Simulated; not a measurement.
**SnBrCl: reading failed and doubtful runs**

3 inputs were typed for SnBrCl. Each is run as it stands; the log then has to tell whether the result can be used.

Program: an electronic-structure code, Gaussian basis. Level of theory: the settings change from run to run. These are calculated values, not measurements.

### 1 The geometry

An earlier PBE0-D4 in a triple-zeta def2 set relaxation fixed the geometry. Sn takes a core potential in def2 sets; no spin-orbit term is included.

3 atoms, charge 0, spin multiplicity 1.

Atoms are counted from 1 here; the program's logs count them from 0.

Bond lengths: Cl1–Sn2 2.363 Å, Sn2–Br3 2.518 Å. Angles: Cl1–Sn2–Br3 98.8°.

### 2 Attempt 1

File in.yaml:

```yaml
crystal:
  periodic: [false, false, false]
  atoms:
    - {symbol: Cl, position_ang: [0.541974, 1.736734, 0.520124]}
    - {symbol: Sn, position_ang: [-0.933298, 0.177256, -0.477783]}
    - {symbol: Br, position_ang: [0.591974, 2.036734, 0.570124]}
basis:
  gaussian: {orbitals: x2c-TZVPPall}
hamiltonian: {xc: {name: SPW92}}
```

Command:

```bash
dft run in.yaml --threads 4 --pin off --events-out ev --progress --plain --max-ram 10444MiB
```

The program printed:

```text
Functional definition: SPW92
  name "SPW92"
  cite "Dirac, Proc. Camb. Phil. Soc. 26, 376 (1930) doi:10.1017/S0305004100016108"
  cite "Slater, Phys. Rev. 81, 385 (1951) doi:10.1103/PhysRev.81.385"
  cite "Perdew & Wang, Phys. Rev. B 45, 13244 (1992) doi:10.1103/PhysRevB.45.13244"
  exchange = slater_x
  correlation = pw_c
1243 factors; their error is unknown
mean field evaluation 1: about -246784.2425 eV, gradient 3.8e2 eV
mean field evaluation 2: about -245124.5631 eV, gradient 7.0e2 eV
mean field evaluation 4: about -246472.1815 eV, gradient 3.3e2 eV
mean field evaluation 8: about -246904.2150 eV, gradient 9.7e1 eV
mean field evaluation 16: about -246943.4103 eV, gradient 3.5e-3 eV
mean field evaluation 32: about -246939.5218 eV, gradient 5.6e-5 eV
mean field evaluation 64: about -246941.6705 eV, gradient 8.2e0 eV
mean field evaluation 96: about -246919.5894 eV, gradient 4.3e1 eV
a density is far from that of the atoms, so the factors are made again for it
1281 factors; integrals over basis functions are off by at most 3.0e-4 eV
mean field evaluation 128: about -246943.4089 eV, gradient 2.4e-5 eV
mean field -246943.40890469 eV, -9075.0028929931 hartree, gradient 2.4e-5 eV, S^2 0.000000; 0 other end points of the search recorded, 0 dependent functions left out
reference -246943.40892592 eV, -9075.0028937733 hartree; 51, 51 occupied and 99, 99 virtual orbitals, 1281 factors
Total energy: -246943.40892592 eV, -9075.0028937733 hartree
Relativity: scalar
```

Run time: 7 s. Hardware: 4 threads of Arm Neoverse V1, shared host; peak memory 0.38 GiB.

**Diagnosis.** The run converged, but a converged run isn't a right one. One atom was put on top of another. The shortest distance is 0.31 Å (Cl1–Br3), against 2.36 Å in the relaxed molecule. Its coordinates are also moved off the relaxed structure. Its energy is no property of the relaxed molecule. Fix: restore the atom's position.

### 3 Attempt 2

File in.yaml:

```yaml
crystal:
  periodic: [false, false, false]
  atoms:
    - {symbol: Cl, position_ang: [1.147150, 3.088835, 0.947097]}
    - {symbol: Sn, position_ang: [-1.795292, 0.386834, -0.966022]}
    - {symbol: Br, position_ang: [0.616101, -3.664107, -0.067249]}
basis:
  gaussian: {orbitals: def2-mTZVPP}
total_charge: -1
magnetization: {spin_polarized: true, initial_magnetization: 1}
hamiltonian: {xc: {name: r2SCAN50}, dispersion: d4}
output: {forces: true}
```

Same command.

The program printed:

```text
Functional definition: r2SCAN50
  name "r2SCAN50"
  cite "Bursch, Neugebauer, Ehlert & Grimme, J. Chem. Phys. 156, 134105 (2022) doi:10.1063/5.0086040"
  cite "Furness, Kaplan, Ning, Perdew & Sun, J. Phys. Chem. Lett. 11, 8208 (2020) doi:10.1021/acs.jpclett.0c02405"
  cite "Furness, Kaplan, Ning, Perdew & Sun, J. Phys. Chem. Lett. 11, 9248 (2020) doi:10.1021/acs.jpclett.0c03077"
  parent r2scan
  parameter a = 0.5
  parameter k0 = 0.174
  parameter k1 = 0.065
  parameter a1 = 4.9479
  exchange = (1 - a)*r2scan_x(k0 = k0, k1 = k1, a1 = a1) + a*exact_x
  correlation = r2scan_c
990 factors; integrals over basis functions are off by at most 1.6e-4 eV
mean field evaluation 1: about -88398.5073 eV, gradient 1.1e1 eV
mean field evaluation 2: about -88298.6316 eV, gradient 7.8e1 eV
mean field evaluation 4: about -88400.1737 eV, gradient 2.7e0 eV
mean field evaluation 8: about -88400.2828 eV, gradient 3.0e-1 eV
mean field evaluation 16: about -88400.3814 eV, gradient 4.8e-2 eV
mean field evaluation 32: about -88400.0289 eV, gradient 3.5e0 eV
mean field -88400.38170111 eV, -3248.6541075849 hartree, gradient 7.6e-6 eV, S^2 1.159962; 5 other end points of the search recorded, 0 dependent functions left out
the calculation of the forces begins
reference -88400.38171123 eV, -3248.6541079568 hartree; 38, 37 occupied and 61, 62 virtual orbitals, 990 factors
Total energy: -88400.40291212 eV, -3248.6548870752 hartree
Atom 0 at     1.147150     3.088835     0.947097 Å, force    -0.514495    -0.339129    -0.320277 eV/Å
Atom 1 at    -1.795292     0.386834    -0.966022 Å, force     0.837657    -0.041073     0.458099 eV/Å
Atom 2 at     0.616101    -3.664107    -0.067249 Å, force    -0.323163     0.380202    -0.137822 eV/Å
Dipole moment:    -2.297351    -0.043814    -1.273086 e Å
```

It took 11 s on 4 threads of Arm Neoverse V1, shared host; peak memory 0.41 GiB.

Diagnosis: The run converged, but a converged run isn't a right one. The coordinates are in bohr but typed as ångström. The shortest distance is 4.43 Å (Cl1–Sn2), against 2.36 Å in the relaxed molecule. It also asks for charge -1 and multiplicity 2, another species or state than the molecule above. Its energy is no property of the relaxed molecule. Cure: take the coordinates from the file in ångström, and set charge and spin to those of the species named.

### 4 Attempt 3

File in.yaml:

```yaml
crystal:
  periodic: [false, false, false]
  atoms:
    - {symbol: Cl, position_ang: [0.580523, 1.710844, 0.495184]}
    - {symbol: Sn, position_ang: [-0.926950, 0.176870, -0.484822]}
    - {symbol: Br, position_ang: [0.335528, -1.952514, -0.023563]}
basis:
  gaussian: {orbitals: def2-mTZVPP}
total_charge: -2
hamiltonian: {xc: {name: B2PLYP}}
scf: {lower_state_search: full}
output: {forces: true}
```

Launched as before.

The program printed:

```text
Functional definition: B2PLYP
  name "B2PLYP"
  cite "Grimme, J. Chem. Phys. 124, 034108 (2006) doi:10.1063/1.2148954"
  cite "Becke, Phys. Rev. A 38, 3098 (1988) doi:10.1103/PhysRevA.38.3098"
  cite "Lee, Yang & Parr, Phys. Rev. B 37, 785 (1988) doi:10.1103/PhysRevB.37.785"
  parameter a = 0.53
  parameter c = 0.27
  exchange = (1 - a)*b88_x + a*exact_x
  correlation = (1 - c)*lyp_c + c*(mp2_os + mp2_ss)
990 factors; integrals over basis functions are off by at most 2.6e-4 eV
mean field evaluation 1: about -88370.5148 eV, gradient 3.6e1 eV
mean field evaluation 2: about -88370.5713 eV, gradient 3.6e1 eV
mean field evaluation 4: about -88374.1123 eV, gradient 1.9e0 eV
mean field evaluation 8: about -88374.1291 eV, gradient 2.2e-1 eV
mean field evaluation 16: about -88374.1292 eV, gradient 4.8e-5 eV
mean field -88374.12922208 eV, -3247.6893467752 hartree, gradient 3.7e-6 eV, S^2 0.000000; 0 other end points of the search recorded, 0 dependent functions left out
18 core orbitals not correlated: weight in the atoms' cores, before any rotation towards them, 1.000 or more for the frozen orbitals, at most 0.000 for the correlated occupied ones
reference -88374.12934595 eV, -3247.6893513272 hartree; 20, 20 occupied and 61, 61 virtual orbitals, 990 factors
second order -17.54430689 eV of doubles, -0.00000000 eV of singles
the calculation of the forces begins
Total energy: -88378.86630881 eV, -3247.8634315015 hartree
Atom 0 at     0.580523     1.710844     0.495184 Å, force     1.916066     1.868558     1.237083 eV/Å
Atom 1 at    -0.926950     0.176870    -0.484822 Å, force    -3.354820     0.461194    -1.772954 eV/Å
Atom 2 at     0.335528    -1.952514    -0.023563 Å, force     1.438754    -2.329753     0.535871 eV/Å
Dipole moment:     0.258748    -0.577481     0.079683 e Å
```

It took 3.6 s on 4 threads of Arm Neoverse V1, shared host.

What is wrong: It ended without an error, which proves nothing about the input. The charge is far from anything that the molecule holds. It asks for charge -2; the species has 0. Its energy belongs to another ion. To mend it, type the charge that the molecule really has.

### 5 How the tries ended

```
attempt                 level      ended                                                    cause   time
      1    SPW92/x2c-TZVPPall  converged                       one atom was put on top of another    7 s
      2  r2SCAN50/def2-mTZVPP  converged        the coordinates are in bohr but typed as ångström   11 s
      3    B2PLYP/def2-mTZVPP  converged  the charge is far from anything that the molecule holds  3.6 s
```

In words: 3 converged. The dangerous case is the input that converges on a wrong geometry, charge, spin, basis or grid: often only a look at the input shows it.
